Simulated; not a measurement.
**NbB2: structure and electronic properties, part 1 of 2**

This session takes NbB2 and sets out to relax cell and atoms, see whether it has a gap, which orbitals make up the states near it and how charge is shared and compare with the cell as listed.

Method: DFT r2SCAN, scalar-relativistic, plane waves, PAW.

**Measured values to compare with.**

“Evidence of unconventional superconductivity in the Ni-doped NbB2 system”, 2018, arxiv:1810.09976 reports, for a powder of NbB2: lattice constant a 3.1125 ± 0.0005 Å; lattice constant c 3.2653 ± 0.0004 Å.

The runs below are set against these values where they give the same quantity.

### Step 1. Starting point

Symmetry: P6/mmm, No. 191, hexagonal system. The conventional cell has a = 3.110 Å, b = 3.110 Å, c = 3.270 Å, α = 90.00°, β = 90.00°, γ = 120.00°. Nb (site symmetry 6/mmm) has 12 B at 2.43 Å in its first shell of neighbours. Around B (site symmetry -6m2) lie 3 B at 1.80 Å and 6 Nb at 2.43 Å.

Structure file:

```
CELL_PARAMETERS angstrom
3.11000 0.00000 0.00000
-1.55500 2.69334 0.00000
0.00000 0.00000 3.27000
ATOMIC_POSITIONS crystal
Nb 0.00000 0.00000 0.00000
B 0.33333 0.66667 0.50000
B 0.66667 0.33333 0.50000
```

The structure comes from the Crystallography Open Database.

### Step 2. A first look at the start

Contents of input.yaml:

```yaml
crystal:
  lattice:
    - [3.1100004305, 0.0, 0.0]
    - [-1.5550002153, 2.6933393786, 0.0]
    - [0.0, 0.0, 3.27]
  atoms:
    - { symbol: Nb, position: [0.0, 0.0, 0.0] }
    - { symbol: B, position: [0.3333333333, 0.6666666667, 0.5] }
    - { symbol: B, position: [0.6666666667, 0.3333333333, 0.5] }
basis:
  ecutwfc: 500
kpoints:
  mp_grid: { grid: [6, 6, 6] }
hamiltonian:
  xc: r2scan
scf:
  occupations: { method: gaussian, width: 0.1 }
output:
  forces: true
  stress: true
  eigenvalues: true
```

On the command line:

```console
> dft run input.yaml --threads 1 --pin off --max-ram 2560MiB --backend cpu --events-out ev --progress --plain --runs-dir out
```

Standard output, shortened:

```text
[...]
SCF converged after 6 iterations
Free energy (F): -4878.976126 eV
[...]
E sigma→0 (E₀):  -4878.974461 eV
Entropy (-TS):   -0.003329 eV (-1.110 meV/atom)
Fermi energy:    18.801310 eV
[...]
--- Forces (eV/Å), atoms counted from 1 ---
  atom   1  Nb     0.00000000     0.00000000     0.00000000
  atom   2  B     -0.00000000    -0.00000000     0.00000000
  atom   3  B      0.00000000     0.00000000     0.00000000
[...]
--- Stress (GPa, compression-positive) ---
        1.936730      -0.000000      -0.000000
        0.000000       1.936730      -0.000000
       -0.000000      -0.000000       5.971995
  P = ⅓ Tr σ = 3.2818 GPa (32.818 kbar)
--- Band table (eV; the first three rows and the last of 28) ---
  k-point 0: bands = ["-38.8104", "-14.2596", "-13.8375", "-13.8375", "3.4818", "14.0793", "14.0793", "14.3608", "15.5226", "20.1623", "20.1623", "22.3176", "22.3176", "22.9508"]
[...]
```

Run time: 2.4 s. Hardware: 1 thread of Arm Neoverse V1, shared host; peak memory 0.32 GiB.

Read-out: pressure 3.3 GPa, largest force 0.00 eV/Å, gap on this mesh none (metal). The gap decides the next run's mesh: 18×18×14 points.

### Step 3. Full relaxation

input.yaml, as its differences from that of step 2:

```diff
@@ -12,3 +12,3 @@
 kpoints:
-  mp_grid: { grid: [6, 6, 6] }
+  mp_grid: { grid: [18, 18, 14] }
 hamiltonian:
@@ -21 +21,10 @@
   eigenvalues: true
+  write_density: true
+  write_potential: true
+  elf: true
+  volumetric_format: npy
+relax:
+  adjacent_minimum: "off"
+  f_tol: 0.005
+  max_steps: 80
+  cell: { stress_tol: 0.05 }
```

On the command line:

```console
> dft run input.yaml --threads 1 --pin off --max-ram 2560MiB --backend cpu --events-out ev --progress --plain --runs-dir out
```

Standard output:

```text
Warning: RAYON_NUM_THREADS=1 ignored (pool sized by the plan → 1); use --threads N
Engine: dft, aarch64-unknown-linux-gnu
Pseudopotentials: kind: paw
Pseudopotential: Nb, paw, valence charge 13, recommended cutoff 500 eV (meta_gga), Nb.paw
Pseudopotential: B, paw, valence charge 3, recommended cutoff 500 eV (meta_gga), B.paw
Functional definition: r2SCAN
  parameter k0 = 0.174
  parameter k1 = 0.065
  parameter a1 = 4.9479
  exchange = r2scan_x(k0 = k0, k1 = k1, a1 = a1)
  correlation = r2scan_c
Crystal: 3 atoms, lattice volume = 27.390 Å³
Basis set: ecut = 500 eV, 719 PW (Γ), exchange–correlation on 96×96×96 points (64 copies of the dense FFT grid, shifted against one another)
Bands: 14, of which v1, the nominal top of the filled ones, is band 10 counted from 1 (9 counted from 0)
Symmetry: 24 space group operations
Space group: P6/mmm (ITA 191), of the structure as read, at distance tolerance 3.0e-5 Å
k-points: 296 of 4536
Non-local potential: Nb, projectors of the file, l = 0: 3, l = 1: 2, l = 2: 2, l = 3: 1
Non-local potential: B, projectors of the file, l = 0: 2, l = 1: 2, l = 2: 1
PAW form: soft (Blöchl's): semilocal exchange-correlation on the pseudo side does not see the compensation charge
PAW frozen core: Nb, regenerated for the run's functional (the file was generated under x = pbe(κ = 0.804, μ = 0.2195149727645171), c = pbe(β = 0.06672455060314922))
PAW frozen core: B, regenerated for the run's functional (the file was generated under x = pbe(κ = 0.804, μ = 0.2195149727645171), c = pbe(β = 0.06672455060314922))
PAW one-centre angular grid: Nb, 590 points (default); XC on 160 Gauss nodes
PAW one-centre angular grid: B, 302 points (default); XC on 160 Gauss nodes
Initial density: superposition of atomic densities (neutral atoms: chi_scale 0, normalization atom), corrected by the library's trained network
Initial wavefunctions: pseudopotential atomic-orbital guess
Functional: x = r2scan, c = r2scan; τ floored in thin density (d = 2e-4 eV/Å³)
SCF iter   1: F=—  HF=-4878.952971 eV  |F-HF|=—  |Δ(HF+E_count)|=         —  Δρ=7.27e-3  dr2=6.59e-3  dr2_τ=2.73e-1  ethr=1.77e-3  ⟨swp⟩=5.5  Hψ=23520  notcnv=0
preconditioner: auto → none  [metal: Δε(μ)=0.008 eV  Ē_g=10.029 eV  σ=0.100 eV  W_gap=0.04  n_scr=8 (ndim 8)  ℏωp=23.5 eV  f_vac=0.000  D(μ)=1.22/eV (n_scr^D=8)  sad-step TF]
SCF iter   2: F=—  HF=-4878.992796 eV  |F-HF|=—  |Δ(HF+E_count)|=   3.98e-2  Δρ=4.93e-3  dr2=3.05e-3  dr2_τ=1.43e-4  ethr=3.47e-5  ⟨swp⟩=2.0  Hψ=9519  notcnv=0  defer=120
SCF iter   3: F=—  HF=-4878.993248 eV  |F-HF|=—  |Δ(HF+E_count)|=   4.53e-4  Δρ=2.19e-3  dr2=2.43e-3  dr2_τ=1.92e-4  ethr=1.61e-5  ⟨swp⟩=2.0  Hψ=5686  notcnv=0  defer=120
SCF iter   4: F=—  HF=-4878.992616 eV  |F-HF|=—  |Δ(HF+E_count)|=   6.33e-4  Δρ=5.52e-4  dr2=5.61e-5  dr2_τ=1.42e-5  ethr=1.28e-5  ⟨swp⟩=2.1  Hψ=5611  notcnv=0  defer=120
SCF iter   5: F=—  HF=-4878.992621 eV  |F-HF|=—  |Δ(HF+E_count)|=   5.68e-6  Δρ=1.25e-4  dr2=2.45e-6  dr2_τ=5.58e-7  ethr=2.95e-7  ⟨swp⟩=2.4  Hψ=6151  notcnv=0  defer=120
SCF iter   6: F=—  HF=-4878.992623 eV  |F-HF|=—  |Δ(HF+E_count)|=   1.25e-6  Δρ=4.01e-5  dr2=2.21e-7  dr2_τ=6.21e-8  ethr=1.29e-8  ⟨swp⟩=2.5  Hψ=6435  notcnv=0  defer=120
SCF iter   7: F=-4878.992623 eV  HF=-4878.992623 eV  |F-HF|=1.22e-9  |Δ(HF+E_count)|=   3.20e-8  Δρ=4.80e-6  dr2=4.15e-9  dr2_τ=1.75e-9  ethr=5.26e-10  ⟨swp⟩=9.8  Hψ=24248  notcnv=0
SCF 1 converged in 7 iterations: F = -4878.992623 eV  dr2 = 4.15e-9
relax step   1: F+E_penalty+E_count = -4878.99262269 eV  Δ(F+E_penalty+E_count) = +0.000e0 eV  max|allowed force component| = 7.401e-17 eV/Å  Δτ_max = 0.0000 Å  P = +3.040 GPa  Ω = 27.390 Å³  (7 SCF iters, dr2 threshold 1.00e-7 eV, accepted)
Crystal: 3 atoms, lattice volume = 27.830 Å³
Basis set: ecut = 500 eV, 721 PW (Γ), exchange–correlation on 96×96×96 points (64 copies of the dense FFT grid, shifted against one another)
Initial density: handed on by an earlier stage of this run
Initial wavefunctions: those handed on with the density
iter 1 solved again at ethr=1.18e-5 eV; its pass at ethr=3.10e-3 eV (dr2=2.23e-3 eV) is discarded
SCF iter   1: F=—  HF=-4878.990799 eV  |F-HF|=—  |Δ(HF+E_count)|=         —  Δρ=2.48e-3  dr2=2.36e-3  dr2_τ=8.86e-3  ethr=1.18e-5  ⟨swp⟩=1.5  Hψ=27719  notcnv=0
preconditioner: auto → none  [metal: Δε(μ)=0.023 eV  Ē_g=9.843 eV  σ=0.100 eV  W_gap=0.13  n_scr=8 (ndim 8)  ℏωp=23.3 eV  f_vac=0.000  D(μ)=1.25/eV (n_scr^D=8)]
SCF iter   2: F=—  HF=-4878.999893 eV  |F-HF|=—  |Δ(HF+E_count)|=   9.09e-3  Δρ=1.13e-3  dr2=2.24e-4  dr2_τ=6.85e-5  ethr=1.18e-5  ⟨swp⟩=2.0  Hψ=6975  notcnv=0
SCF iter   3: F=—  HF=-4878.999931 eV  |F-HF|=—  |Δ(HF+E_count)|=   3.84e-5  Δρ=5.68e-4  dr2=5.52e-5  dr2_τ=7.65e-6  ethr=1.18e-6  ⟨swp⟩=2.7  Hψ=6683  notcnv=0
SCF iter   4: F=—  HF=-4878.999950 eV  |F-HF|=—  |Δ(HF+E_count)|=   1.81e-5  Δρ=2.88e-4  dr2=1.02e-5  dr2_τ=2.05e-6  ethr=2.90e-7  ⟨swp⟩=2.1  Hψ=5726  notcnv=0
SCF iter   5: F=—  HF=-4878.999955 eV  |F-HF|=—  |Δ(HF+E_count)|=   5.88e-6  Δρ=9.44e-5  dr2=1.39e-6  dr2_τ=8.04e-8  ethr=5.37e-8  ⟨swp⟩=2.5  Hψ=6381  notcnv=0
SCF iter   6: F=-4878.999956 eV  HF=-4878.999956 eV  |F-HF|=4.63e-9  |Δ(HF+E_count)|=   4.46e-7  Δρ=1.28e-5  dr2=2.60e-8  dr2_τ=5.40e-10  ethr=1.58e-9  ⟨swp⟩=9.5  Hψ=28684  notcnv=0
SCF 2 converged in 6 iterations: F = -4878.999956 eV  dr2 = 2.60e-8
relax step   2: F+E_penalty+E_count = -4878.99995586 eV  Δ(F+E_penalty+E_count) = -7.333e-3 eV  max|allowed force component| = 2.961e-16 eV/Å  Δτ_max = 0.0000 Å  P = -1.354 GPa  Ω = 27.830 Å³  energy of the carried Pulay correction = -2.074e-4 eV  (6 SCF iters, dr2 threshold 3.00e-7 eV, accepted)
Crystal: 3 atoms, lattice volume = 27.707 Å³
iter 1 solved again at ethr=1.01e-6 eV; its pass at ethr=3.10e-3 eV (dr2=1.91e-4 eV) is discarded
SCF iter   1: F=—  HF=-4879.000132 eV  |F-HF|=—  |Δ(HF+E_count)|=         —  Δρ=5.59e-4  dr2=1.78e-4  dr2_τ=3.70e-4  ethr=1.01e-6  ⟨swp⟩=2.0  Hψ=25693  notcnv=0
preconditioner: auto → none  [metal: Δε(μ)=0.008 eV  Ē_g=9.903 eV  σ=0.100 eV  W_gap=0.05  n_scr=8 (ndim 8)  ℏωp=23.4 eV  f_vac=0.000  D(μ)=1.23/eV (n_scr^D=8)]
SCF iter   2: F=—  HF=-4879.000664 eV  |F-HF|=—  |Δ(HF+E_count)|=   5.33e-4  Δρ=3.34e-4  dr2=3.57e-5  dr2_τ=1.01e-5  ethr=9.35e-7  ⟨swp⟩=2.0  Hψ=6991  notcnv=0
SCF iter   3: F=—  HF=-4879.000658 eV  |F-HF|=—  |Δ(HF+E_count)|=   6.15e-6  Δρ=1.36e-4  dr2=3.67e-6  dr2_τ=3.67e-7  ethr=1.88e-7  ⟨swp⟩=2.5  Hψ=6160  notcnv=0
SCF iter   4: F=—  HF=-4879.000659 eV  |F-HF|=—  |Δ(HF+E_count)|=   1.09e-6  Δρ=4.06e-5  dr2=5.37e-7  dr2_τ=8.92e-8  ethr=1.93e-8  ⟨swp⟩=2.1  Hψ=5933  notcnv=0
SCF iter   5: F=-4879.000659 eV  HF=-4879.000659 eV  |F-HF|=3.00e-8  |Δ(HF+E_count)|=   7.08e-8  Δρ=1.54e-5  dr2=6.33e-8  dr2_τ=2.16e-9  ethr=1.58e-9  ⟨swp⟩=8.6  Hψ=23823  notcnv=0
SCF 3 converged in 5 iterations: F = -4879.000659 eV  dr2 = 6.33e-8
relax step   3: F+E_penalty+E_count = -4879.00065890 eV  Δ(F+E_penalty+E_count) = -7.030e-4 eV  max|allowed force component| = 6.476e-17 eV/Å  Δτ_max = 0.0000 Å  P = -0.096 GPa  Ω = 27.707 Å³  energy of the carried Pulay correction = -1.507e-4 eV  (5 SCF iters, dr2 threshold 3.00e-7 eV, accepted)
Crystal: 3 atoms, lattice volume = 27.698 Å³
iter 1 solved again at ethr=4.37e-9 eV; its pass at ethr=3.10e-3 eV (dr2=8.30e-7 eV) is discarded
SCF iter   1: F=—  HF=-4879.000663 eV  |F-HF|=—  |Δ(HF+E_count)|=         —  Δρ=3.86e-5  dr2=7.64e-7  dr2_τ=1.76e-6  ethr=4.37e-9  ⟨swp⟩=2.0  Hψ=25564  notcnv=0
preconditioner: auto → none  [metal: Δε(μ)=0.007 eV  Ē_g=9.901 eV  σ=0.100 eV  W_gap=0.04  n_scr=8 (ndim 8)  ℏωp=23.4 eV  f_vac=0.000  D(μ)=1.24/eV (n_scr^D=8)]
SCF iter   2: F=—  HF=-4879.000666 eV  |F-HF|=—  |Δ(HF+E_count)|=   2.67e-6  Δρ=2.37e-5  dr2=1.55e-7  dr2_τ=4.56e-8  ethr=4.02e-9  ⟨swp⟩=2.0  Hψ=6991  notcnv=0
SCF iter   3: F=-4879.000666 eV  HF=-4879.000666 eV  |F-HF|=5.14e-9  |Δ(HF+E_count)|=   1.83e-8  Δρ=1.09e-5  dr2=1.93e-8  dr2_τ=2.70e-9  ethr=1.39e-10  ⟨swp⟩=5.9  Hψ=23780  notcnv=0
SCF 4 converged in 3 iterations: F = -4879.000666 eV  dr2 = 1.93e-8
relax step   4: F+E_penalty+E_count = -4879.00066584 eV  Δ(F+E_penalty+E_count) = -6.942e-6 eV  max|allowed force component| = 1.850e-16 eV/Å  Δτ_max = 0.0000 Å  P = -0.001 GPa  Ω = 27.698 Å³  energy of the carried Pulay correction = -1.466e-4 eV  (3 SCF iters, dr2 threshold 2.64e-8 eV, accepted)
Basis set: ecut = 500 eV, 721 PW (Γ), exchange–correlation on 96×96×100 points (64 copies of the dense FFT grid, shifted against one another)
Initial wavefunctions: pseudopotential atomic-orbital guess (no wavefunctions were taken with the density)
iter 1 solved again at ethr=3.16e-9 eV; its pass at ethr=3.10e-3 eV (dr2=6.01e-7 eV) is discarded
SCF iter   1: F=—  HF=-4879.000830 eV  |F-HF|=—  |Δ(HF+E_count)|=         —  Δρ=5.15e-5  dr2=9.57e-8  dr2_τ=7.27e-7  ethr=3.16e-9  ⟨swp⟩=3.3  Hψ=36422  notcnv=0
preconditioner: auto → none  [metal: Δε(μ)=0.007 eV  Ē_g=9.900 eV  σ=0.100 eV  W_gap=0.04  n_scr=8 (ndim 8)  ℏωp=23.4 eV  f_vac=0.000  D(μ)=1.24/eV (n_scr^D=8)]
SCF iter   2: F=—  HF=-4879.000830 eV  |F-HF|=—  |Δ(HF+E_count)|=   3.25e-7  Δρ=2.57e-5  dr2=2.35e-8  dr2_τ=2.76e-8  ethr=5.04e-10  ⟨swp⟩=2.2  Hψ=6447  notcnv=0
SCF iter   3: F=—  HF=-4879.000830 eV  |F-HF|=—  |Δ(HF+E_count)|=   1.04e-7  Δρ=6.80e-6  dr2=1.60e-8  dr2_τ=2.04e-9  ethr=1.24e-10  ⟨swp⟩=2.1  Hψ=6553  notcnv=0
SCF iter   4: F=—  HF=-4879.000830 eV  |F-HF|=—  |Δ(HF+E_count)|=  6.51e-10  Δρ=1.12e-6  dr2=1.89e-10  dr2_τ=6.10e-11  ethr=8.41e-11  ⟨swp⟩=2.3  Hψ=5796  notcnv=0
SCF iter   5: F=-4879.000830 eV  HF=-4879.000830 eV  |F-HF|=2.00e-11  |Δ(HF+E_count)|=  1.54e-10  Δρ=3.88e-7  dr2=1.19e-11  dr2_τ=4.10e-12  ethr=1.00e-12  ⟨swp⟩=5.9  Hψ=17445  notcnv=0
SCF 5 converged in 5 iterations: F = -4879.000830 eV  dr2 = 1.19e-11
relax step   5: F+E_penalty+E_count = -4879.00082993 eV  Δ(F+E_penalty+E_count) = -1.641e-4 eV  max|allowed force component| = 1.110e-16 eV/Å  Δτ_max = 0.0000 Å  P = +0.005 GPa  Ω = 27.698 Å³  stress off target by 1.47e-2 GPa  SCF on the basis re-selected at this cell (its energy is not comparable with the rows above)  (5 SCF iters)
basis re-selected at this cell: Δ(F+E_penalty+E_count) = -1.641e-4 eV, ΔP = +0.006 GPa vs the last step (what re-selecting the basis moved, of the pressure what is left beyond the Pulay correction that the steps carried, after the strain that the cell walked since its last selection, with what the two solves' SCF thresholds leave and, on support functions, any second-order correction that the steps lacked; it is no measure of the basis error at this ecutwfc). The dense FFT grid was sized anew with the basis: this SCF ran on 24×24×25 points, the steps before it on 24×24×24, so part of this shift can come from that change (see relax.cell in the input reference). This SCF's stress stands 1.47e-2 GPa from its target on what of the cell is left free (relax.cell.stress_tol is 5.00e-2 GPa) and its largest allowed force component is 1.11e-16 eV/Å (relax.f_tol is 5.00e-3 eV/Å): within both
SCF converged after 5 iterations
Free energy (F): -4879.000830 eV
Harris-Foulkes:  -4879.000830 eV  (|F-HF|=2.00e-11)
Internal energy: -4878.994644 eV  (E = F + TS)
E sigma→0 (E₀):  -4878.997737 eV
Entropy (-TS):   -0.006186 eV (-2.062 meV/atom)
Fermi energy:    18.591191 eV
--- Per-component energies (eV) ---
  E_band       = -32.758031
  E_kinetic    = 496.074574
  E_local      = -705.135957  (includes V_loc(G=0)·N_el)
  E_nonlocal   = 139.648243
  E_hartree    = 227.005208
  E_xc         = -235.068585
  E_vxc        = -322.860506  (∫ρ·V_xc dr)
  E_paw        = -3250.021209  (= ΣΔE_a)
  E_vpaw       = -113.260127  (= ΣTr[D̂ρ^β])
  E_aug_tail   = 0.000002  (compensation charges beyond the density's cutoff)
  E_vtau       = 18.765330  (kinetic-family band-sum trace: ∫τ·v_τ [+ j·A + Jᵃ·Aᵃ] dr)
  E_ewald      = -1551.267604
  E_core_change = -0.229315  (= ΣΔE_core)
  E_smearing   = -0.006186  (= −TS)
  E_closure    = 0.000000  (closes the sum)
  Σ components = -4879.000830   (vs F -4879.000830, Δ=0.00e0)
--- Forces (eV/Å), atoms counted from 1 ---
  atom   1  Nb     0.00000000     0.00000000     0.00000000
  atom   2  B     -0.00000000    -0.00000000    -0.00000000
  atom   3  B      0.00000000     0.00000000     0.00000000
  max |Σ_I F_I| component: 1.85e-17 eV/Å
--- Stress (GPa, compression-positive) ---
       -0.000298      -0.000000       0.000000
        0.000000      -0.000298       0.000000
        0.000000       0.000000       0.014739
  P = ⅓ Tr σ = 0.0047 GPa (0.047 kbar)
--- Band table (eV; the first three rows and the last of 296) ---
  k-point 0: bands = ["-39.1161", "-14.5837", "-14.1153", "-14.1153", "3.3112", "14.0426", "14.0426", "14.1308", "15.1293", "19.8854", "19.8854", "21.8713", "21.8713", "22.9680"]
  k-point 1: bands = ["-39.1149", "-14.6031", "-14.1137", "-14.1137", "3.3964", "13.6680", "14.1026", "14.1026", "15.5495", "19.5330", "19.5330", "21.6783", "21.6783", "22.9724"]
  k-point 2: bands = ["-39.1116", "-14.6570", "-14.1094", "-14.1094", "3.6444", "12.8677", "14.2820", "14.2820", "16.2425", "18.8323", "18.8323", "21.1509", "21.1509", "22.9851"]
  k-point 295: bands = ["-38.9846", "-14.7415", "-14.6085", "-14.6085", "7.7092", "7.7092", "11.9865", "13.9557", "13.9557", "20.8971", "23.2979", "23.2979", "23.8178", "23.8178"]
--- Relaxed structure (4 steps of the walk, 4 accepted, 1 SCFs on fresh bases) ---
  F+E_penalty+E_count = -4879.00082993 eV   max|allowed force component| = 1.110e-16 eV/Å   (the final SCF, on the basis selected at the relaxed cell)
  cell:  # Å, volume = 27.6976 Å³
    - [3.102142659760459, 2.8794501183575433e-11, 8.610398894124016e-34]
    - [-1.5510713299051662, 2.6865343495015863, 4.87243031156865e-34]
    - [9.05337636204231e-34, 1.1142617060975152e-33, 3.323444178017695]
  atoms:
    - { symbol: Nb, position: [-4.274829871037559e-35, -2.1849403709967396e-35, 0.0] }
    - { symbol: B, position: [0.3333333333333334, 0.6666666666666667, 0.5] }
    - { symbol: B, position: [0.6666666666666667, 0.3333333333333333, 0.5] }
```

It took 66 s on 1 thread of Arm Neoverse V1, shared host; peak memory 0.46 GiB.

Step by step:

| step | E - E(step 1) (eV/cell) | largest force component (eV/Å) | pressure (GPa) | volume (Å³) |
| --- | --- | --- | --- | --- |
| 1 | 0.0000 | 0.0000 | 3.04 | 27.39 |
| 2 | -0.0073 | 0.0000 | -1.35 | 27.83 |
| 3 | -0.0080 | 0.0000 | -0.10 | 27.71 |
| 4 | -0.0080 | 0.0000 | 0.00 | 27.70 |
| 5 | -0.0082 | 0.0000 | 0.00 | 27.70 |

Step 1 is the start. Step 5 repeats the geometry before it on a plane-wave basis chosen anew for that cell, so its energy need not be comparable with the rows above.

|  | before | after | change |
| --- | --- | --- | --- |
| a (Å) | 3.110 | 3.102 | -0.3 % |
| b (Å) | 3.110 | 3.102 | -0.3 % |
| c (Å) | 3.270 | 3.323 | +1.6 % |
| volume (Å³/atom) | 9.13 | 9.23 | +1.1 % |
| shortest distance (Å) | 1.796 | 1.791 | -0.3 % |
| space group (0.01 Å) | P6/mmm | P6/mmm | same |

The run keeps the 24 symmetry operations of the start, so it could not have lowered the symmetry.

Density in a lattice plane of the grid's cell (edges 3.10 and 3.10 Å, at 0.500 of the third edge), which holds B.

Values in e/Å³, 12 rows by 12 columns:
```
0.21 0.25 0.33 0.46 0.63 0.75 0.76 0.63 0.46 0.32 0.24 0.21
0.26 0.33 0.44 0.60 0.71 0.74 0.73 0.60 0.44 0.32 0.26 0.24
0.36 0.46 0.60 0.68 0.54 0.54 0.68 0.60 0.46 0.36 0.32 0.32
0.51 0.63 0.71 0.54 0.34 0.54 0.73 0.63 0.52 0.46 0.44 0.46
0.67 0.75 0.74 0.54 0.54 0.73 0.76 0.68 0.63 0.60 0.60 0.63
0.75 0.76 0.73 0.68 0.73 0.76 0.75 0.76 0.73 0.68 0.73 0.76
0.67 0.63 0.60 0.60 0.63 0.68 0.76 0.73 0.54 0.54 0.74 0.75
0.51 0.46 0.44 0.46 0.52 0.63 0.73 0.54 0.34 0.54 0.71 0.63
0.36 0.32 0.32 0.36 0.46 0.60 0.68 0.54 0.54 0.68 0.60 0.46
0.26 0.24 0.26 0.32 0.44 0.60 0.73 0.74 0.71 0.60 0.44 0.33
0.21 0.21 0.24 0.32 0.46 0.63 0.76 0.75 0.63 0.46 0.33 0.25
0.19 0.21 0.26 0.36 0.51 0.67 0.75 0.67 0.51 0.36 0.26 0.21
```
Columns run along the first of these edges and rows up along the second, over one cell in 12 and 12 even steps from the bottom left corner. Atoms in the plane (fractional): B at (0.33, 0.67), B at (0.67, 0.33).

ELF in the same plane.

Values, 12 rows by 12 columns:
```
0.20 0.28 0.43 0.59 0.69 0.74 0.75 0.70 0.60 0.43 0.28 0.21
0.32 0.43 0.53 0.54 0.44 0.40 0.47 0.56 0.54 0.43 0.33 0.28
0.51 0.59 0.54 0.26 0.05 0.05 0.26 0.54 0.59 0.51 0.43 0.43
0.69 0.69 0.44 0.05 0.00 0.10 0.47 0.69 0.68 0.59 0.54 0.60
0.80 0.74 0.40 0.05 0.10 0.41 0.75 0.79 0.69 0.54 0.56 0.70
0.84 0.75 0.47 0.26 0.47 0.75 0.84 0.75 0.47 0.26 0.47 0.75
0.80 0.70 0.56 0.54 0.69 0.79 0.75 0.41 0.10 0.05 0.40 0.74
0.69 0.60 0.54 0.59 0.68 0.69 0.47 0.10 0.00 0.05 0.44 0.69
0.51 0.43 0.43 0.51 0.59 0.54 0.26 0.05 0.05 0.26 0.54 0.59
0.32 0.28 0.33 0.43 0.54 0.56 0.47 0.40 0.44 0.54 0.53 0.43
0.20 0.21 0.28 0.43 0.60 0.70 0.75 0.74 0.69 0.59 0.43 0.28
0.17 0.20 0.32 0.51 0.69 0.80 0.84 0.80 0.69 0.51 0.32 0.20
```
Columns run along the first of these edges and rows up along the second, over one cell in 12 and 12 even steps from the bottom left corner. Atoms in the plane (fractional): B at (0.33, 0.67), B at (0.67, 0.33).

Both are smooth fields of the valence electrons: close to the nuclei they are not physical.

Maxima of ELF outside the ion cores: 0.84 on the B–B line, 0.9 Å from B; 0.64 beside B, off the lines to its neighbours, 0.9 Å from B.

(Continued in part 2 of 2.)
